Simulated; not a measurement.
# C9H8: one molecule under many settings

How do the results and run time of C9H8 respond when the settings are drawn wide?

Computed with an electronic-structure code, Gaussian basis. Level: the settings change from run to run.

## 1. The molecule

An earlier PBE0-D4 in a triple-zeta def2 set relaxation fixed the geometry.

SMILES `C1=Cc2ccccc2C1`, 17 atoms, charge 0, spin multiplicity 1.

Atoms are counted from 1 here; the program's logs count them from 0.

Bond lengths: C1–C2 1.340 Å, C1–C9 1.498 Å, C1–H10 1.082 Å, C2–C3 1.457 Å, C2–H11 1.083 Å, C3–C4 1.387 Å, C3–C8 1.403 Å, C4–C5 1.388 Å, C4–H12 1.085 Å, C5–C6 1.390 Å, C5–H13 1.084 Å, C6–C7 1.391 Å, C6–H14 1.084 Å, C7–C8 1.380 Å, C7–H15 1.085 Å, C8–C9 1.498 Å, C9–H16 1.097 Å, C9–H17 1.097 Å. Angles: C2–C1–C9 110.7°, C2–C1–H10 125.9°, C9–C1–H10 123.4°, C1–C2–C3 109.6°, C1–C2–H11 125.9°, C3–C2–H11 124.5°, C2–C3–C4 131.4°, C2–C3–C8 108.1°, C4–C3–C8 120.5°, C3–C4–C5 118.6°, C3–C4–H12 120.9°, C5–C4–H12 120.5°, C4–C5–C6 120.8°, C4–C5–H13 119.7°, C6–C5–H13 119.5°, C5–C6–C7 120.7°, C5–C6–H14 119.6°, C7–C6–H14 119.7° and more.

## 2. r2SCAN50/aug-cc-pVDZ

This run has atoms shaken by 0.03 Å, D4 dispersion, the search for lower states set to light.

in.yaml

```yaml
crystal:
  periodic: [false, false, false]
  atoms:
    - {symbol: C, position_ang: [0.603917, -1.430184, 1.837120]}
    - {symbol: C, position_ang: [1.324590, -1.327631, 0.669189]}
    - {symbol: C, position_ang: [0.631843, -0.345430, -0.175882]}
    - {symbol: C, position_ang: [0.954560, 0.063225, -1.507480]}
    - {symbol: C, position_ang: [0.153284, 0.958079, -2.108577]}
    - {symbol: C, position_ang: [-0.945983, 1.444123, -1.493990]}
    - {symbol: C, position_ang: [-1.294431, 1.024838, -0.189437]}
    - {symbol: C, position_ang: [-0.464023, 0.188823, 0.444203]}
    - {symbol: C, position_ang: [-0.565360, -0.444815, 1.790814]}
    - {symbol: H, position_ang: [0.868104, -2.001846, 2.682137]}
    - {symbol: H, position_ang: [2.227761, -1.906151, 0.455882]}
    - {symbol: H, position_ang: [1.883653, -0.385739, -2.001555]}
    - {symbol: H, position_ang: [0.355759, 1.286106, -3.159152]}
    - {symbol: H, position_ang: [-1.622366, 2.171237, -2.010681]}
    - {symbol: H, position_ang: [-2.134151, 1.497073, 0.265446]}
    - {symbol: H, position_ang: [-1.521222, -1.047073, 1.918987]}
    - {symbol: H, position_ang: [-0.485358, 0.248178, 2.574488]}
basis:
  gaussian: {orbitals: aug-cc-pVDZ}
hamiltonian: {xc: {name: r2SCAN50}, dispersion: d4}
scf: {lower_state_search: light}
output: {forces: true}
```

Launch:

```bash
$ dft run in.yaml --threads 2 --pin off --events-out ev --progress --plain --max-ram 32768MiB --backend cuda --devices 0, --max-vram 18GiB
```

What it wrote:

```text
Functional definition: r2SCAN50
  name "r2SCAN50"
  cite "Bursch, Neugebauer, Ehlert & Grimme, J. Chem. Phys. 156, 134105 (2022) doi:10.1063/5.0086040"
  cite "Furness, Kaplan, Ning, Perdew & Sun, J. Phys. Chem. Lett. 11, 8208 (2020) doi:10.1021/acs.jpclett.0c02405"
  cite "Furness, Kaplan, Ning, Perdew & Sun, J. Phys. Chem. Lett. 11, 9248 (2020) doi:10.1021/acs.jpclett.0c03077"
  parent r2scan
  parameter a = 0.5
  parameter k0 = 0.174
  parameter k1 = 0.065
  parameter a1 = 4.9479
  exchange = (1 - a)*r2scan_x(k0 = k0, k1 = k1, a1 = a1) + a*exact_x
  correlation = r2scan_c
2823 factors; integrals over basis functions are off by at most 4.2e-4 eV
mean field evaluation 1: about -9445.9813 eV, gradient 6.2e1 eV
mean field evaluation 2: about -9448.4837 eV, gradient 5.5e1 eV
mean field evaluation 4: about -9456.2222 eV, gradient 4.1e0 eV
mean field evaluation 8: about -9456.2761 eV, gradient 3.9e-2 eV
mean field evaluation 16: about -9456.2761 eV, gradient 7.6e-5 eV
mean field -9456.27607995 eV, -347.5117362442 hartree, gradient 7.6e-5 eV, S^2 0.000000; 0 other end points of the search recorded, 0 dependent functions left out
the calculation of the forces begins
reference -9456.27610749 eV, -347.5117372561 hartree; 31, 31 occupied and 248, 248 virtual orbitals, 2823 factors
Total energy: -9456.45061219 eV, -347.5181501857 hartree
Atom 0 at     0.603917    -1.430184     1.837120 Å, force     0.460601     1.853355    -2.775672 eV/Å
Atom 1 at     1.324590    -1.327631     0.669189 Å, force    -1.514671    -0.048874     1.890860 eV/Å
Atom 2 at     0.631843    -0.345430    -0.175882 Å, force     2.254137    -0.274550    -2.818456 eV/Å
Atom 3 at     0.954560     0.063225    -1.507480 Å, force     2.563556    -2.735620     1.956702 eV/Å
Atom 4 at     0.153284     0.958079    -2.108577 Å, force     0.436017     1.013234    -3.266506 eV/Å
Atom 5 at    -0.945983     1.444123    -1.493990 Å, force    -2.834390     1.146157     1.305837 eV/Å
Atom 6 at    -1.294431     1.024838    -0.189437 Å, force    -0.203270     2.162060    -2.336309 eV/Å
Atom 7 at    -0.464023     0.188823     0.444203 Å, force     0.331527    -1.842545     1.931813 eV/Å
Atom 8 at    -0.565360    -0.444815     1.790814 Å, force    -0.608392    -2.727693    -0.503843 eV/Å
Atom 9 at     0.868104    -2.001846     2.682137 Å, force     0.138533    -0.673386     0.835663 eV/Å
Atom 10 at     2.227761    -1.906151     0.455882 Å, force    -0.412682     0.416602    -0.181707 eV/Å
Atom 11 at     1.883653    -0.385739    -2.001555 Å, force    -1.634925     0.845854     0.689811 eV/Å
Atom 12 at     0.355759     1.286106    -3.159152 Å, force    -0.065014    -0.340469     1.142608 eV/Å
Atom 13 at    -1.622366     2.171237    -2.010681 Å, force     0.829735    -0.810616     0.523294 eV/Å
Atom 14 at    -2.134151     1.497073     0.265446 Å, force    -0.600068    -0.034850     0.427546 eV/Å
Atom 15 at    -1.521222    -1.047073     1.918987 Å, force     0.943925     0.978496    -0.120730 eV/Å
Atom 16 at    -0.485358     0.248178     2.574488 Å, force    -0.084619     1.072845     1.299087 eV/Å
Dipole moment:    -0.029891    -0.039656     0.151303 e Å
```

Wall time 8.5 s (1 × H100 (card shared with other runs) with 2 threads of AMD EPYC 7R13, shared host); peak host memory 0.98 GiB.

Largest force 4.229 eV/Å, dipole 0.76 D.

## 3. CAM-B3LYP/cc-pVTZ-DK

This run has atoms shaken by 0.15 Å, a grid of angular degree 11, a point charge of 0.50 e beside it.

in.yaml

```yaml
crystal:
  periodic: [false, false, false]
  atoms:
    - {symbol: C, position_ang: [0.661541, -1.471694, 1.892717]}
    - {symbol: C, position_ang: [1.258767, -1.337090, 0.527769]}
    - {symbol: C, position_ang: [0.308542, -0.206494, -0.151605]}
    - {symbol: C, position_ang: [1.286026, -0.261272, -1.439645]}
    - {symbol: C, position_ang: [0.173342, 1.098624, -2.232041]}
    - {symbol: C, position_ang: [-0.866276, 1.340613, -1.261242]}
    - {symbol: C, position_ang: [-1.456056, 1.093996, -0.432485]}
    - {symbol: C, position_ang: [-0.594120, 0.177146, 0.562573]}
    - {symbol: C, position_ang: [-0.597126, -0.394668, 1.667765]}
    - {symbol: H, position_ang: [0.973127, -1.978992, 2.818905]}
    - {symbol: H, position_ang: [2.181303, -1.754603, 0.622374]}
    - {symbol: H, position_ang: [1.891540, -0.142702, -2.102268]}
    - {symbol: H, position_ang: [0.475994, 1.302585, -3.021140]}
    - {symbol: H, position_ang: [-1.314399, 2.452388, -1.851992]}
    - {symbol: H, position_ang: [-1.875438, 1.611460, 0.294848]}
    - {symbol: H, position_ang: [-1.549563, -1.040511, 2.051170]}
    - {symbol: H, position_ang: [-0.388237, 0.199625, 2.781438]}
basis:
  gaussian: {orbitals: cc-pVTZ-DK, final_grid: {core_spheres: 5, valence_spheres: 4, degree: 11}, point_charges: [{charge: 0.50, position_ang: [6.045, 0.094, 0.171]}]}
hamiltonian: {xc: {name: CAM-B3LYP}}
output: {forces: true}
```

Same command.

What it wrote:

```text
Functional definition: CAM-B3LYP
  name "CAM-B3LYP"
  cite "Yanai, Tew & Handy, Chem. Phys. Lett. 393, 51 (2004) doi:10.1016/j.cplett.2004.06.011"
  cite "Iikura, Tsuneda, Yanai & Hirao, J. Chem. Phys. 115, 3540 (2001) doi:10.1063/1.1383587"
  cite "Becke, Phys. Rev. A 38, 3098 (1988) doi:10.1103/PhysRevA.38.3098"
  cite "Lee, Yang & Parr, Phys. Rev. B 37, 785 (1988) doi:10.1103/PhysRevB.37.785"
  cite "Vosko, Wilk & Nusair, Can. J. Phys. 58, 1200 (1980) doi:10.1139/p80-159"
  parameter alpha = 0.19
  parameter beta = 0.46
  parameter omega = 0.33/bohr
  parameter ac = 0.81
  # Exact exchange under (alpha + beta erf(omega r))/r, Becke's under what is left of 1/r.
  exchange = (1 - alpha - beta)*b88_x + beta*b88_x_sr(omega) + alpha*exact_x + beta*exact_x_lr(omega)
  correlation = (1 - ac)*vwn5_c + ac*lyp_c
1965 factors; their error is unknown
517 factors; integrals over basis functions are off by at most 1.1e-5 eV
mean field evaluation 1: about -9428.5562 eV, gradient 7.6e1 eV
mean field evaluation 2: about -9421.2302 eV, gradient 9.2e1 eV
mean field evaluation 4: about -9441.0939 eV, gradient 1.4e1 eV
mean field evaluation 8: about -9441.5784 eV, gradient 1.7e0 eV
mean field evaluation 16: about -9441.5576 eV, gradient 5.2e-3 eV
mean field -9441.55756982 eV, -346.9708409734 hartree, gradient 4.8e-5 eV, S^2 0.000000; 0 other end points of the search recorded, 0 dependent functions left out
the calculation of the forces begins
reference -9441.55776706 eV, -346.9708482219 hartree; 31, 31 occupied and 351, 351 virtual orbitals, 1965 factors
Total energy: -9441.55776706 eV, -346.9708482219 hartree
Relativity: scalar
Atom 0 at     0.661541    -1.471694     1.892717 Å, force    -0.509108     2.827623    -6.656205 eV/Å
Atom 1 at     1.258767    -1.337090     0.527769 Å, force    -6.875788     1.568110     8.814507 eV/Å
Atom 2 at     0.308542    -0.206494    -0.151605 Å, force    19.056846   -10.528446    -7.360852 eV/Å
Atom 3 at     1.286026    -0.261272    -1.439645 Å, force   -16.783140     7.049645     6.276558 eV/Å
Atom 4 at     0.173342     1.098624    -2.232041 Å, force    -1.361737    -9.585197    17.562763 eV/Å
Atom 5 at    -0.866276     1.340613    -1.261242 Å, force    17.494172    15.258582   -37.049354 eV/Å
Atom 6 at    -1.456056     1.093996    -0.432485 Å, force   -14.841262   -11.427647    32.159123 eV/Å
Atom 7 at    -0.594120     0.177146     0.562573 Å, force    -7.138517     7.279772    -8.493537 eV/Å
Atom 8 at    -0.597126    -0.394668     1.667765 Å, force    -1.004492    -8.179960    18.352228 eV/Å
Atom 9 at     0.973127    -1.978992     2.818905 Å, force    -0.387758     0.365524    -0.619925 eV/Å
Atom 10 at     2.181303    -1.754603     0.622374 Å, force     2.891537    -0.821966    -1.803152 eV/Å
Atom 11 at     1.891540    -0.142702    -2.102268 Å, force     7.928213     0.263424    -6.985895 eV/Å
Atom 12 at     0.475994     1.302585    -3.021140 Å, force     3.968197     4.327903   -12.867982 eV/Å
Atom 13 at    -1.314399     2.452388    -1.851992 Å, force     0.552304    -2.366146     1.288891 eV/Å
Atom 14 at    -1.875438     1.611460     0.294848 Å, force    -3.754525     2.881277     1.665081 eV/Å
Atom 15 at    -1.549563    -1.040511     2.051170 Å, force     1.656409     1.737303    -1.192681 eV/Å
Atom 16 at    -0.388237     0.199625     2.781438 Å, force    -0.868105    -0.651814    -3.094770 eV/Å
Dipole moment:    -0.140315     0.172384     0.117217 e Å
```

It took 12 s on 1 × H100 (card shared with other runs) with 2 threads of AMD EPYC 7R13, shared host; peak host memory 0.97 GiB.

Largest force 43.721 eV/Å, dipole 1.21 D.

## 4. r2SCANh/STO-3G

Set apart from the defaults: unrestricted orbitals, atoms shaken by 0.08 Å, finite nuclei, high accuracy, the search for lower states set to light.

in.yaml

```yaml
crystal:
  periodic: [false, false, false]
  atoms:
    - {symbol: C, position_ang: [0.645232, -1.388369, 1.898107]}
    - {symbol: C, position_ang: [1.189633, -1.130919, 0.618312]}
    - {symbol: C, position_ang: [0.673008, -0.315933, -0.091423]}
    - {symbol: C, position_ang: [0.916791, 0.205866, -1.518330]}
    - {symbol: C, position_ang: [0.052094, 0.766160, -2.286878]}
    - {symbol: C, position_ang: [-0.908763, 1.465598, -1.587721]}
    - {symbol: C, position_ang: [-1.313722, 0.974314, -0.182325]}
    - {symbol: C, position_ang: [-0.624623, 0.098998, 0.429988]}
    - {symbol: C, position_ang: [-0.574639, -0.497594, 1.802212]}
    - {symbol: H, position_ang: [0.846663, -1.992545, 2.597435]}
    - {symbol: H, position_ang: [2.006570, -1.744803, 0.517736]}
    - {symbol: H, position_ang: [1.949662, -0.369876, -2.097251]}
    - {symbol: H, position_ang: [0.375097, 1.327293, -3.075693]}
    - {symbol: H, position_ang: [-1.592595, 2.218822, -2.062463]}
    - {symbol: H, position_ang: [-2.277590, 1.423112, 0.331034]}
    - {symbol: H, position_ang: [-1.444547, -0.956128, 1.904816]}
    - {symbol: H, position_ang: [-0.519763, 0.350756, 2.698037]}
basis:
  gaussian: {orbitals: STO-3G, nuclear_model: gaussian}
magnetization: {spin_polarized: true, initial_magnetization: 0}
hamiltonian: {xc: {name: r2SCANh}}
accuracy: high
scf: {lower_state_search: light}
output: {forces: true}
```

Launch:

```bash
$ dft run in.yaml --threads 2 --pin off --events-out ev --progress --plain --max-ram 32768MiB --backend cpu
```

What it wrote:

```text
Functional definition: r2SCANh
  name "r2SCANh"
  cite "Bursch, Neugebauer, Ehlert & Grimme, J. Chem. Phys. 156, 134105 (2022) doi:10.1063/5.0086040"
  cite "Furness, Kaplan, Ning, Perdew & Sun, J. Phys. Chem. Lett. 11, 8208 (2020) doi:10.1021/acs.jpclett.0c02405"
  cite "Furness, Kaplan, Ning, Perdew & Sun, J. Phys. Chem. Lett. 11, 9248 (2020) doi:10.1021/acs.jpclett.0c03077"
  parent r2scan
  parameter a = 0.1
  parameter k0 = 0.174
  parameter k1 = 0.065
  parameter a1 = 4.9479
  exchange = (1 - a)*r2scan_x(k0 = k0, k1 = k1, a1 = a1) + a*exact_x
  correlation = r2scan_c
1265 factors; integrals over basis functions are off by at most 1.2e-8 eV
mean field evaluation 1: about -9335.2206 eV, gradient 4.5e0 eV
mean field evaluation 2: about -9334.9422 eV, gradient 7.5e0 eV
mean field evaluation 4: about -9335.3402 eV, gradient 1.1e0 eV
mean field evaluation 8: about -9335.1521 eV, gradient 4.8e-2 eV
mean field evaluation 16: about -9335.1521 eV, gradient 8.4e-6 eV
mean field evaluation 32: about -9335.2308 eV, gradient 4.4e-6 eV
mean field -9335.23080181 eV, -343.0634043198 hartree, gradient 3.1e-8 eV, S^2 0.459197; 3 other end points of the search recorded, 0 dependent functions left out
the calculation of the forces begins
reference -9335.23080307 eV, -343.0634043660 hartree; 31, 31 occupied and 22, 22 virtual orbitals, 1265 factors
Total energy: -9335.23080307 eV, -343.0634043660 hartree
Atom 0 at     0.645232    -1.388369     1.898107 Å, force    -3.953967     7.944369    -9.231277 eV/Å
Atom 1 at     1.189633    -1.130919     0.618312 Å, force     8.559830   -13.018204    13.035311 eV/Å
Atom 2 at     0.673008    -0.315933    -0.091423 Å, force    -8.820060    13.150843   -15.346951 eV/Å
Atom 3 at     0.916791     0.205866    -1.518330 Å, force    10.424675   -10.199598     4.203355 eV/Å
Atom 4 at     0.052094     0.766160    -2.286878 Å, force    -3.729742     4.425807    -0.130640 eV/Å
Atom 5 at    -0.908763     1.465598    -1.587721 Å, force    -5.474877    -0.138954     3.862732 eV/Å
Atom 6 at    -1.313722     0.974314    -0.182325 Å, force    -6.272671     7.436806    -4.940749 eV/Å
Atom 7 at    -0.624623     0.098998     0.429988 Å, force     6.590151    -3.567671     3.458992 eV/Å
Atom 8 at    -0.574639    -0.497594     1.802212 Å, force     2.696927     4.926765     4.334748 eV/Å
Atom 9 at     0.846663    -1.992545     2.597435 Å, force     2.249908    -5.943453     6.590708 eV/Å
Atom 10 at     2.006570    -1.744803     0.517736 Å, force     3.206682    -1.263736    -1.718814 eV/Å
Atom 11 at     1.949662    -0.369876    -2.097251 Å, force    -3.725341     2.547812     2.420915 eV/Å
Atom 12 at     0.375097     1.327293    -3.075693 Å, force     1.071387     0.747908    -4.158401 eV/Å
Atom 13 at    -1.592595     2.218822    -2.062463 Å, force     0.748342    -0.643639     0.356241 eV/Å
Atom 14 at    -2.277590     1.423112     0.331034 Å, force     2.223533    -0.838702    -1.504641 eV/Å
Atom 15 at    -1.444547    -0.956128     1.904816 Å, force    -5.420271    -3.271328     1.604641 eV/Å
Atom 16 at    -0.519763     0.350756     2.698037 Å, force    -0.374505    -2.295023    -2.836167 eV/Å
Dipole moment:    -0.073185     0.026382     0.131283 e Å
```

Wall time 28 s (2 threads of AMD EPYC 7R13, shared host); peak memory 0.63 GiB.

Largest force 22.051 eV/Å, dipole 0.73 D, ⟨S²⟩ 0.459. The spin excess of 0.46 shows a contaminated determinant.

## 5. r2SCANh/def2-TZVPP

Set apart from the defaults: charge -1, multiplicity 2, restricted open-shell orbitals, D3(BJ) dispersion, high accuracy.

in.yaml

```yaml
crystal:
  periodic: [false, false, false]
  atoms:
    - {symbol: C, position_ang: [0.626607, -1.381265, 1.839386]}
    - {symbol: C, position_ang: [1.313202, -1.314184, 0.690679]}
    - {symbol: C, position_ang: [0.659414, -0.378882, -0.215350]}
    - {symbol: C, position_ang: [0.980566, 0.027129, -1.502651]}
    - {symbol: C, position_ang: [0.157587, 0.950000, -2.133757]}
    - {symbol: C, position_ang: [-0.965392, 1.458076, -1.491223]}
    - {symbol: C, position_ang: [-1.288673, 1.051774, -0.200245]}
    - {symbol: C, position_ang: [-0.474022, 0.134471, 0.431998]}
    - {symbol: C, position_ang: [-0.567871, -0.477900, 1.796350]}
    - {symbol: H, position_ang: [0.878369, -1.994329, 2.694597]}
    - {symbol: H, position_ang: [2.216092, -1.864032, 0.456922]}
    - {symbol: H, position_ang: [1.855731, -0.366554, -2.007935]}
    - {symbol: H, position_ang: [0.392140, 1.279382, -3.139681]}
    - {symbol: H, position_ang: [-1.594998, 2.177871, -2.001607]}
    - {symbol: H, position_ang: [-2.166951, 1.452884, 0.294862]}
    - {symbol: H, position_ang: [-1.503770, -1.032141, 1.936902]}
    - {symbol: H, position_ang: [-0.537032, 0.277301, 2.591054]}
basis:
  gaussian: {orbitals: def2-TZVPP}
total_charge: -1
magnetization: {spin_polarized: false, initial_magnetization: 1}
hamiltonian: {xc: {name: r2SCANh}, dispersion: d3bj}
accuracy: high
output: {forces: true}
```

Launch:

```bash
$ dft run in.yaml --threads 2 --pin off --events-out ev --progress --plain --max-ram 32768MiB --backend cuda --devices 0, --max-vram 18GiB
```

What it wrote:

```text
Warning: the engine holds no damping parameters fitted to this dispersion correction and functional, so the run takes those fitted to r2scanh beside the three-body term, which d3bj leaves out (hamiltonian.dispersion, under Limitations)
Functional definition: r2SCANh
  name "r2SCANh"
  cite "Bursch, Neugebauer, Ehlert & Grimme, J. Chem. Phys. 156, 134105 (2022) doi:10.1063/5.0086040"
  cite "Furness, Kaplan, Ning, Perdew & Sun, J. Phys. Chem. Lett. 11, 8208 (2020) doi:10.1021/acs.jpclett.0c02405"
  cite "Furness, Kaplan, Ning, Perdew & Sun, J. Phys. Chem. Lett. 11, 9248 (2020) doi:10.1021/acs.jpclett.0c03077"
  parent r2scan
  parameter a = 0.1
  parameter k0 = 0.174
  parameter k1 = 0.065
  parameter a1 = 4.9479
  exchange = (1 - a)*r2scan_x(k0 = k0, k1 = k1, a1 = a1) + a*exact_x
  correlation = r2scan_c
6990 factors; integrals over basis functions are off by at most 5.3e-8 eV
mean field evaluation 1: about -9447.8681 eV, gradient 6.7e1 eV
mean field evaluation 2: about -9448.0910 eV, gradient 6.7e1 eV
mean field evaluation 4: about -9458.4820 eV, gradient 2.0e1 eV
mean field evaluation 8: about -9459.5256 eV, gradient 9.2e-1 eV
mean field evaluation 16: about -9459.5337 eV, gradient 6.8e-3 eV
mean field evaluation 32: about -9459.5337 eV, gradient 1.0e-7 eV
mean field evaluation 64: about -9457.6870 eV, gradient 1.4e0 eV
mean field -9459.53374515 eV, -347.6314532320 hartree, gradient 5.0e-8 eV, S^2 0.750000; 5 other end points of the search recorded, 0 dependent functions left out
the calculation of the forces begins
reference -9459.53374837 eV, -347.6314533503 hartree; 32, 31 occupied and 359, 360 virtual orbitals, 6990 factors
Total energy: -9459.68868772 eV, -347.6371472664 hartree
Atom 0 at     0.626607    -1.381265     1.839386 Å, force    -0.786438    -0.510604     2.184166 eV/Å
Atom 1 at     1.313202    -1.314184     0.690679 Å, force     0.517263     1.015663    -2.797768 eV/Å
Atom 2 at     0.659414    -0.378882    -0.215350 Å, force     1.857313    -1.909044     1.076769 eV/Å
Atom 3 at     0.980566     0.027129    -1.502651 Å, force    -0.123154     0.682658    -1.184431 eV/Å
Atom 4 at     0.157587     0.950000    -2.133757 Å, force     0.850894    -0.566006    -0.124455 eV/Å
Atom 5 at    -0.965392     1.458076    -1.491223 Å, force    -0.790566     0.922994    -0.679230 eV/Å
Atom 6 at    -1.288673     1.051774    -0.200245 Å, force     0.322044    -0.666429     0.858355 eV/Å
Atom 7 at    -0.474022     0.134471     0.431998 Å, force    -1.225522     0.834479     0.140112 eV/Å
Atom 8 at    -0.567871    -0.477900     1.796350 Å, force    -0.086642    -0.106122     0.340586 eV/Å
Atom 9 at     0.878369    -1.994329     2.694597 Å, force    -0.047842     0.013838     0.042927 eV/Å
Atom 10 at     2.216092    -1.864032     0.456922 Å, force     0.030084     0.016373    -0.076978 eV/Å
Atom 11 at     1.855731    -0.366554    -2.007935 Å, force     0.026171    -0.003498    -0.031651 eV/Å
Atom 12 at     0.392140     1.279382    -3.139681 Å, force     0.024685     0.013204    -0.062946 eV/Å
Atom 13 at    -1.594998     2.177871    -2.001607 Å, force    -0.015615     0.023936    -0.024779 eV/Å
Atom 14 at    -2.166951     1.452884     0.294862 Å, force    -0.045782     0.009258     0.048830 eV/Å
Atom 15 at    -1.503770    -1.032141     1.936902 Å, force    -0.328786     0.012606     0.094110 eV/Å
Atom 16 at    -0.537032     0.277301     2.591054 Å, force    -0.178106     0.216693     0.196384 eV/Å
Dipole moment:    -0.123093     0.110544    -0.039351 e Å
```

Run time: 47 s. Hardware: 1 × H100 (card shared with other runs) with 2 threads of AMD EPYC 7R13, shared host; peak host memory 1.9 GiB.

Largest force 3.021 eV/Å.

[end of part 1 of 2]
